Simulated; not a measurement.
# CCl₃NOTi: single points with varied inputs

How do the results and run time of CCl₃NOTi respond when the settings are drawn wide?

Computed with an electronic-structure code, Gaussian basis. Level: the settings change from run to run.

**1. The relaxed structure**

An earlier PBE0-D4 in a triple-zeta def2 set relaxation fixed the geometry.

SMILES `O=C=[N][Ti]([Cl])([Cl])[Cl]`, 7 atoms, charge 0, spin multiplicity 1.

Atoms are counted from 1 here; the program's logs count them from 0.

Bond lengths: O1–C2 1.158 Å, C2–N3 1.206 Å, N3–Ti4 1.849 Å, Ti4–Cl5 2.168 Å, Ti4–Cl6 2.168 Å, Ti4–Cl7 2.168 Å. Angles: O1–C2–N3 180.0°, C2–N3–Ti4 179.8°, N3–Ti4–Cl5 109.0°, N3–Ti4–Cl6 108.9°, N3–Ti4–Cl7 108.9°, Cl5–Ti4–Cl6 110.0°, Cl5–Ti4–Cl7 110.0°, Cl6–Ti4–Cl7 110.0°.

**2. revPBE/def2-TZVP**

This run has atoms shaken by 0.03 Å, density fitting with def2-universal-jkfit, D4 dispersion, high accuracy, the search for lower states set to off.

Input file in.yaml:

```yaml
crystal:
  periodic: [false, false, false]
  atoms:
    - {symbol: O, position_ang: [1.424536, -2.487275, 1.379656]}
    - {symbol: C, position_ang: [0.976005, -1.613490, 0.877325]}
    - {symbol: N, position_ang: [0.444671, -0.683884, 0.390131]}
    - {symbol: Ti, position_ang: [-0.405970, 0.801431, -0.430702]}
    - {symbol: Cl, position_ang: [0.973977, 1.836650, -1.642003]}
    - {symbol: Cl, position_ang: [-1.286412, 2.053736, 1.044318]}
    - {symbol: Cl, position_ang: [-2.070535, 0.060891, -1.717585]}
basis:
  gaussian: {orbitals: def2-TZVP, fitting: {mean_field: def2-universal-jkfit}}
hamiltonian: {xc: {name: revPBE}, dispersion: d4}
accuracy: high
scf: {lower_state_search: off}
output: {forces: true}
```

Launch:

```console
> dft run in.yaml --threads 4 --pin off --events-out ev --progress --plain --max-ram 11315MiB
```

Log, shortened:

```text
Functional definition: revPBE
  name "revPBE"
  cite "Zhang & Yang, Phys. Rev. Lett. 80, 890 (1998) doi:10.1103/PhysRevLett.80.890"
  cite "Perdew, Burke & Ernzerhof, Phys. Rev. Lett. 77, 3865 (1996) doi:10.1103/PhysRevLett.77.3865"
[...]
877 factors; integrals over basis functions are off by at most 8.7e-1 eV
[...]
mean field -65256.41177924 eV, -2398.1289005024 hartree, gradient 2.3e-8 eV, S^2 0.000000; 0 other end points of the search recorded, 0 dependent functions left out
[...]
reference -65256.41178503 eV, -2398.1289007155 hartree; 47, 47 occupied and 202, 202 virtual orbitals, 877 factors
Total energy: -65257.10788632 eV, -2398.1544819658 hartree
Atom 0 at     1.424536    -2.487275     1.379656 Å, force     4.017374    -7.425547     4.088787 eV/Å
Atom 1 at     0.976005    -1.613490     0.877325 Å, force    -2.088536     3.730070    -1.990155 eV/Å
Atom 2 at     0.444671    -0.683884     0.390131 Å, force    -2.162417     4.162273    -2.308681 eV/Å
Atom 3 at    -0.405970     0.801431    -0.430702 Å, force    -0.791782    -2.130755    -0.054874 eV/Å
Atom 4 at     0.973977     1.836650    -1.642003 Å, force     1.052213     0.810593    -0.835813 eV/Å
Atom 5 at    -1.286412     2.053736     1.044318 Å, force    -0.382413     0.751892     0.873770 eV/Å
Atom 6 at    -2.070535     0.060891    -1.717585 Å, force     0.355560     0.101473     0.226967 eV/Å
Dipole moment:     0.114914     0.087286     0.041216 e Å
Checks for a lower state left out: stability, starts, cluster_reference, orbital_swaps, neighbouring_geometries, increment
```

Wall time 4.5 s (4 threads of Arm Neoverse V1, shared host); peak memory 0.41 GiB.

Largest force 9.381 eV/Å, dipole 0.72 D.

**3. MP2/def2-TZVPD**

This run has a grid of angular degree 11.

Input file in.yaml:

```yaml
crystal:
  periodic: [false, false, false]
  atoms:
    - {symbol: O, position_ang: [1.447363, -2.511968, 1.405200]}
    - {symbol: C, position_ang: [0.927609, -1.610098, 0.896693]}
    - {symbol: N, position_ang: [0.386346, -0.671197, 0.367347]}
    - {symbol: Ti, position_ang: [-0.438547, 0.769440, -0.446288]}
    - {symbol: Cl, position_ang: [1.024897, 1.847870, -1.627359]}
    - {symbol: Cl, position_ang: [-1.257105, 2.068496, 1.084112]}
    - {symbol: Cl, position_ang: [-2.029362, 0.039457, -1.725405]}
basis:
  gaussian: {orbitals: def2-TZVPD, final_grid: {core_spheres: 5, valence_spheres: 4, degree: 11}}
hamiltonian: {xc: {name: HF}}
correlation: {method: mp2}
```

The command is unchanged.

Log:

```text
Functional definition: HF
  name "HF"
  cite "Fock, Z. Phys. 61, 126 (1930) doi:10.1007/BF01340294"
  parent pbe
  exchange = exact_x
  correlation = 0
1960 factors; integrals over basis functions are off by at most 6.9e-4 eV
mean field evaluation 1: about -65148.9741 eV, gradient 5.7e1 eV
mean field evaluation 2: about -65149.1819 eV, gradient 5.7e1 eV
mean field evaluation 4: about -65155.9226 eV, gradient 1.1e1 eV
mean field evaluation 8: about -65156.1928 eV, gradient 9.9e-1 eV
mean field evaluation 16: about -65156.1987 eV, gradient 2.6e-6 eV
mean field -65156.19867106 eV, -2394.4461367039 hartree, gradient 2.6e-6 eV, S^2 0.000000; 0 other end points of the search recorded, 0 dependent functions left out
23 core orbitals not correlated: weight in the atoms' cores, before any rotation towards them, 1.000 or more for the frozen orbitals, at most 0.000 for the correlated occupied ones
reference -65156.19867106 eV, -2394.4461367039 hartree; 24, 24 occupied and 253, 253 virtual orbitals, 1960 factors
second order -41.41298797 eV of doubles, -0.00000000 eV of singles
Total energy: -65197.61165903 eV, -2395.9680359411 hartree
```

It took 9.5 s on 4 threads of Arm Neoverse V1, shared host; peak memory 1.1 GiB.

**4. B97M-V/6-31G***

Options: multiplicity 3, atoms shaken by 0.03 Å, the search for lower states set to light.

Input file in.yaml:

```yaml
crystal:
  periodic: [false, false, false]
  atoms:
    - {symbol: O, position_ang: [1.463408, -2.512614, 1.443688]}
    - {symbol: C, position_ang: [0.939579, -1.565976, 0.905700]}
    - {symbol: N, position_ang: [0.400624, -0.680699, 0.361767]}
    - {symbol: Ti, position_ang: [-0.469151, 0.779156, -0.414497]}
    - {symbol: Cl, position_ang: [1.017134, 1.819670, -1.638872]}
    - {symbol: Cl, position_ang: [-1.280693, 2.055207, 1.110713]}
    - {symbol: Cl, position_ang: [-2.001866, 0.047889, -1.720817]}
basis:
  gaussian: {orbitals: "6-31G*"}
magnetization: {spin_polarized: true, initial_magnetization: 2}
hamiltonian: {xc: {name: B97M-V}}
scf: {lower_state_search: light}
```

The command is unchanged.

Log, shortened:

```text
Functional definition: B97M-V
  name "B97M-V"
  cite "Mardirossian & Head-Gordon, J. Chem. Phys. 142, 074111 (2015) doi:10.1063/1.4907719"
  cite "Becke, J. Chem. Phys. 107, 8554 (1997) doi:10.1063/1.475007"
  cite "Vydrov & Van Voorhis, J. Chem. Phys. 133, 244103 (2010) doi:10.1063/1.3521275"
  # Of w^i u^j: cxij and so on, Table III.
[...]
  gx(w, u) = cx00 + cx01*u + cx02*u^2 + (cx10 + cx11*u)*w
  gss(w, u) = css00 + css02*u^2 + css10*w + (css32*w^3 + css42*w^4)*u^2
  gos(w, u) = cos00 + cos01*u + cos03*u^3 + cos10*w + cos32*w^3*u^2
[...]
      + integral(e_c_pw_mod_opposite_spin*gos(b97_w_opposite, b97_u_opposite)) + vv10(b, c)
1553 factors; their error is unknown
[...]
mean field -65241.50651442 eV, -2397.5811421235 hartree, gradient 6.0e-6 eV, S^2 2.006574; 9 other end points of the search recorded, 0 dependent functions left out
reference -65241.50661812 eV, -2397.5811459344 hartree; 48, 46 occupied and 90, 92 virtual orbitals, 1553 factors
Total energy: -65241.50661812 eV, -2397.5811459344 hartree
```

Wall time 2.2 min (4 threads of Arm Neoverse V1, shared host); peak memory 0.75 GiB.

⟨S²⟩ 2.007.

**5. revPBE0/def2-TZVPP**

Options: atoms shaken by 0.15 Å, a grid of angular degree 47, D3(BJ) with three-body dispersion.

Input file in.yaml:

```yaml
crystal:
  periodic: [false, false, false]
  atoms:
    - {symbol: O, position_ang: [1.708145, -2.398974, 1.147063]}
    - {symbol: C, position_ang: [0.694736, -1.597876, 0.823246]}
    - {symbol: N, position_ang: [0.172377, -0.603370, 0.523308]}
    - {symbol: Ti, position_ang: [-0.232389, 0.771992, -0.714019]}
    - {symbol: Cl, position_ang: [1.157099, 1.860804, -1.678628]}
    - {symbol: Cl, position_ang: [-1.123211, 1.897025, 0.889327]}
    - {symbol: Cl, position_ang: [-1.975290, -0.349671, -1.707232]}
basis:
  gaussian: {orbitals: def2-TZVPP, final_grid: {core_spheres: 20, valence_spheres: 16, degree: 47}}
hamiltonian: {xc: {name: revPBE0}, dispersion: d3bjatm}
output: {forces: true}
```

Same command.

Log, shortened:

```text
Functional definition: revPBE0
  name "revPBE0"
  cite "Zhang & Yang, Phys. Rev. Lett. 80, 890 (1998) doi:10.1103/PhysRevLett.80.890"
  cite "Adamo & Barone, J. Chem. Phys. 110, 6158 (1999) doi:10.1063/1.478522"
  cite "Perdew, Burke & Ernzerhof, Phys. Rev. Lett. 77, 3865 (1996) doi:10.1103/PhysRevLett.77.3865"
[...]
1973 factors; their error is unknown
[...]
mean field -65253.54134807 eV, -2398.0234141027 hartree, gradient 2.9e-5 eV, S^2 0.000000; 0 other end points of the search recorded, 0 dependent functions left out
[...]
reference -65253.54139153 eV, -2398.0234156997 hartree; 47, 47 occupied and 236, 236 virtual orbitals, 1973 factors
Total energy: -65254.11467740 eV, -2398.0444835669 hartree
Atom 0 at     1.708145    -2.398974     1.147063 Å, force    -7.363313     4.178280    -1.860594 eV/Å
Atom 1 at     0.694736    -1.597876     0.823246 Å, force    10.246391    -6.686674     2.877238 eV/Å
Atom 2 at     0.172377    -0.603370     0.523308 Å, force    -1.816502     2.156317    -1.475467 eV/Å
Atom 3 at    -0.232389     0.771992    -0.714019 Å, force    -4.864114    -3.334890     2.485543 eV/Å
Atom 4 at     1.157099     1.860804    -1.678628 Å, force     2.862001     1.951169    -2.022154 eV/Å
Atom 5 at    -1.123211     1.897025     0.889327 Å, force    -0.216329     0.795763    -0.128531 eV/Å
Atom 6 at    -1.975290    -0.349671    -1.707232 Å, force     1.151865     0.940036     0.123966 eV/Å
Dipole moment:     0.017831     0.545927    -0.329866 e Å
```

Wall time 13 s (4 threads of Arm Neoverse V1, shared host); peak memory 1.2 GiB.

Largest force 12.569 eV/Å, dipole 3.06 D.

**6. PBE-QIDH/def2-mTZVPP**

Input file in.yaml:

```yaml
crystal:
  periodic: [false, false, false]
  atoms:
    - {symbol: O, position_ang: [1.447363, -2.511968, 1.405200]}
    - {symbol: C, position_ang: [0.927609, -1.610098, 0.896693]}
    - {symbol: N, position_ang: [0.386346, -0.671197, 0.367347]}
    - {symbol: Ti, position_ang: [-0.438547, 0.769440, -0.446288]}
    - {symbol: Cl, position_ang: [1.024897, 1.847870, -1.627359]}
    - {symbol: Cl, position_ang: [-1.257105, 2.068496, 1.084112]}
    - {symbol: Cl, position_ang: [-2.029362, 0.039457, -1.725405]}
basis:
  gaussian: {orbitals: def2-mTZVPP}
hamiltonian: {xc: {name: PBE-QIDH}}
```

Same command.

Log, shortened:

```text
Functional definition: PBE-QIDH
  name "PBE-QIDH"
  cite "Brémond, Sancho-García, Pérez-Jiménez & Adamo, J. Chem. Phys. 141, 031101 (2014) doi:10.1063/1.4890314"
  cite "Perdew, Burke & Ernzerhof, Phys. Rev. Lett. 77, 3865 (1996) doi:10.1103/PhysRevLett.77.3865"
[...]
1668 factors; integrals over basis functions are off by at most 5.2e-4 eV
[...]
mean field -65216.49849603 eV, -2396.6621143987 hartree, gradient 7.1e-6 eV, S^2 0.000000; 0 other end points of the search recorded, 0 dependent functions left out
23 core orbitals not correlated: weight in the atoms' cores, before any rotation towards them, 1.000 or more for the frozen orbitals, at most 0.000 for the correlated occupied ones
reference -65216.49850995 eV, -2396.6621149104 hartree; 24, 24 occupied and 134, 134 virtual orbitals, 1668 factors
second order -42.00464158 eV of doubles, -0.00000000 eV of singles
Total energy: -65230.50005715 eV, -2397.1766622791 hartree
```

It took 6.5 s on 4 threads of Arm Neoverse V1, shared host; peak memory 0.54 GiB.

**7. wB97M-V/x2c-TZVPPall**

Options: coordinates scaled by 1.25, a grid of angular degree 23, relativity set to scalar, high accuracy.

Input file in.yaml:

```yaml
crystal:
  periodic: [false, false, false]
  atoms:
    - {symbol: O, position_ang: [1.809204, -3.139960, 1.756499]}
    - {symbol: C, position_ang: [1.159511, -2.012623, 1.120867]}
    - {symbol: N, position_ang: [0.482932, -0.838997, 0.459184]}
    - {symbol: Ti, position_ang: [-0.548184, 0.961800, -0.557860]}
    - {symbol: Cl, position_ang: [1.281121, 2.309838, -2.034198]}
    - {symbol: Cl, position_ang: [-1.571381, 2.585620, 1.355140]}
    - {symbol: Cl, position_ang: [-2.536703, 0.049321, -2.156756]}
basis:
  gaussian: {orbitals: x2c-TZVPPall, final_grid: {core_spheres: 8, valence_spheres: 7, degree: 23}}
hamiltonian: {xc: {name: wB97M-V}, pseudopotentials: {relativity: scalar}}
accuracy: high
output: {forces: true}
```

The command is unchanged.

Log, shortened:

```text
Functional definition: wB97M-V
  name "wB97M-V"
  cite "Mardirossian & Head-Gordon, J. Chem. Phys. 144, 214110 (2016) doi:10.1063/1.4952647"
  cite "Becke, J. Chem. Phys. 107, 8554 (1997) doi:10.1063/1.475007"
  cite "Vydrov & Van Voorhis, J. Chem. Phys. 133, 244103 (2010) doi:10.1063/1.3521275"
  # Of w^i u^j: cxij and so on, Table III.
[...]
  gx(w, u) = 1 - cx + cx01*u + cx10*w
  gss(w, u) = css00 + css04*u^4 + css10*w + css20*w^2 + css43*w^4*u^3
  gos(w, u) = cos00 + cos10*w + (cos20 + cos21*u)*w^2 + (cos60 + cos61*u)*w^6
[...]
      + integral(e_c_pw_mod_opposite_spin*gos(b97_w_opposite, b97_u_opposite)) + vv10(b, c)
4391 factors; integrals over basis functions are off by at most 2.0e-8 eV
654 factors; integrals over basis functions are off by at most 1.9e-9 eV
[...]
mean field -65487.49463344 eV, -2406.6210387609 hartree, gradient 4.3e-8 eV, S^2 0.000000; 0 other end points of the search recorded, 0 dependent functions left out
[...]
reference -65487.49463889 eV, -2406.6210389610 hartree; 47, 47 occupied and 236, 236 virtual orbitals, 4391 factors
Total energy: -65487.49463889 eV, -2406.6210389610 hartree
Relativity: scalar
Atom 0 at     1.809204    -3.139960     1.756499 Å, force    -5.547695     9.623661    -5.425775 eV/Å
Atom 1 at     1.159511    -2.012623     1.120867 Å, force     0.186985    -0.316709     0.177411 eV/Å
Atom 2 at     0.482932    -0.838997     0.459184 Å, force     3.259182    -5.638971     3.177105 eV/Å
Atom 3 at    -0.548184     0.961800    -0.557860 Å, force     0.452779    -0.796259     0.450558 eV/Å
Atom 4 at     1.281121     2.309838    -2.034198 Å, force    -2.630807    -1.903992     2.098135 eV/Å
Atom 5 at    -1.571381     2.585620     1.355140 Å, force     1.449399    -2.297789    -2.750356 eV/Å
Atom 6 at    -2.536703     0.049321    -2.156756 Å, force     2.830157     1.330058     2.272923 eV/Å
Dipole moment:    -0.013380     0.024132    -0.013746 e Å
```

Wall time 67 s (4 threads of Arm Neoverse V1, shared host); peak memory 2.3 GiB.

Largest force 12.362 eV/Å, dipole 0.15 D.

**8. r2SCANh/aug-cc-pVDZ**

Options: density fitting with def2-universal-jkfit, D4 dispersion.

Input file in.yaml:

```yaml
crystal:
  periodic: [false, false, false]
  atoms:
    - {symbol: O, position_ang: [1.447363, -2.511968, 1.405200]}
    - {symbol: C, position_ang: [0.927609, -1.610098, 0.896693]}
    - {symbol: N, position_ang: [0.386346, -0.671197, 0.367347]}
    - {symbol: Ti, position_ang: [-0.438547, 0.769440, -0.446288]}
    - {symbol: Cl, position_ang: [1.024897, 1.847870, -1.627359]}
    - {symbol: Cl, position_ang: [-1.257105, 2.068496, 1.084112]}
    - {symbol: Cl, position_ang: [-2.029362, 0.039457, -1.725405]}
basis:
  gaussian: {orbitals: aug-cc-pVDZ, fitting: {mean_field: def2-universal-jkfit}}
hamiltonian: {xc: {name: r2SCANh}, dispersion: d4}
```

Launched as before.

Log, shortened:

```text
Functional definition: r2SCANh
  name "r2SCANh"
  cite "Bursch, Neugebauer, Ehlert & Grimme, J. Chem. Phys. 156, 134105 (2022) doi:10.1063/5.0086040"
  cite "Furness, Kaplan, Ning, Perdew & Sun, J. Phys. Chem. Lett. 11, 8208 (2020) doi:10.1021/acs.jpclett.0c02405"
  cite "Furness, Kaplan, Ning, Perdew & Sun, J. Phys. Chem. Lett. 11, 9248 (2020) doi:10.1021/acs.jpclett.0c03077"
  parent r2scan
[...]
877 factors; integrals over basis functions are off by at most 1.8e-1 eV
[...]
mean field -65260.00069007 eV, -2398.2607905427 hartree, gradient 4.2e-5 eV, S^2 0.000000; 0 other end points of the search recorded, 0 dependent functions left out
reference -65260.00073402 eV, -2398.2607921579 hartree; 47, 47 occupied and 162, 162 virtual orbitals, 877 factors
Total energy: -65260.08020750 eV, -2398.2637127544 hartree
```

It took 9.5 s on 4 threads of Arm Neoverse V1, shared host; peak memory 0.59 GiB.

**9. wB97X/cc-pVDZ**

Set apart from the defaults: coordinates scaled by 0.96, a point charge of -1.00 e beside it.

Input file in.yaml:

```yaml
crystal:
  periodic: [false, false, false]
  atoms:
    - {symbol: O, position_ang: [1.389469, -2.411489, 1.348992]}
    - {symbol: C, position_ang: [0.890504, -1.545694, 0.860826]}
    - {symbol: N, position_ang: [0.370892, -0.644349, 0.352653]}
    - {symbol: Ti, position_ang: [-0.421005, 0.738662, -0.428436]}
    - {symbol: Cl, position_ang: [0.983901, 1.773956, -1.562264]}
    - {symbol: Cl, position_ang: [-1.206821, 1.985756, 1.040748]}
    - {symbol: Cl, position_ang: [-1.948188, 0.037879, -1.656388]}
basis:
  gaussian: {orbitals: cc-pVDZ, point_charges: [{charge: -1.00, position_ang: [5.648, 0.651, -0.500]}]}
hamiltonian: {xc: {name: wB97X}}
```

Same command.

Log, shortened:

```text
Functional definition: wB97X
  name "wB97X"
  cite "Chai & Head-Gordon, J. Chem. Phys. 128, 084106 (2008) doi:10.1063/1.2834918"
  cite "Becke, J. Chem. Phys. 107, 8554 (1997) doi:10.1063/1.475007"
[...]
  # The coefficients of nought are those of the uniform gas.
[...]
      + exact_x_lr(omega)
[...]
      + integral(e_c_pw_opposite_spin*poly(b97_u_opposite, 1, cos1, cos2, cos3, cos4))
1439 factors; integrals over basis functions are off by at most 7.3e-4 eV
325 factors; integrals over basis functions are off by at most 2.2e-5 eV
[...]
mean field -65262.82860166 eV, -2398.3647143768 hartree, gradient 7.9e-5 eV, S^2 0.000000; 0 other end points of the search recorded, 0 dependent functions left out
reference -65262.82853217 eV, -2398.3647118232 hartree; 47, 47 occupied and 92, 92 virtual orbitals, 1439 factors
Total energy: -65262.82853217 eV, -2398.3647118232 hartree
```

Run time: 8 s. Hardware: 4 threads of Arm Neoverse V1, shared host; peak memory 0.61 GiB.

**10. The runs in one table**

```
               level  charge  multiplicity              geometry  functions  energy (eV)     time
    revPBE/def2-TZVP       0             1                shaken        249   -65257.108    4.5 s
      MP2/def2-TZVPD       0             1               relaxed        300   -65197.612    9.5 s
       B97M-V/6-31G*       0             3                shaken        138   -65241.507  2.2 min
  revPBE0/def2-TZVPP       0             1                shaken        283   -65254.115     13 s
PBE-QIDH/def2-mTZVPP       0             1               relaxed        181   -65230.500    6.5 s
wB97M-V/x2c-TZVPPall       0             1                scaled        283   -65487.495     67 s
 r2SCANh/aug-cc-pVDZ       0             1               relaxed        209   -65260.080    9.5 s
       wB97X/cc-pVDZ       0             1  scaled, point charge        139   -65262.829      8 s
```

**11. What came out**

| quantity | value |
| --- | --- |
| runs | 8 |
| quickest | revPBE/def2-TZVP, 4.5 s |
| slowest | B97M-V/6-31G*, 2.2 min |
| spread of total energies, same state and geometry | 62.5 eV |

What this shows: Run time spans a factor of 30, from revPBE/def2-TZVP to B97M-V/6-31G*. The jobs differ in tasks and options as well as level. 
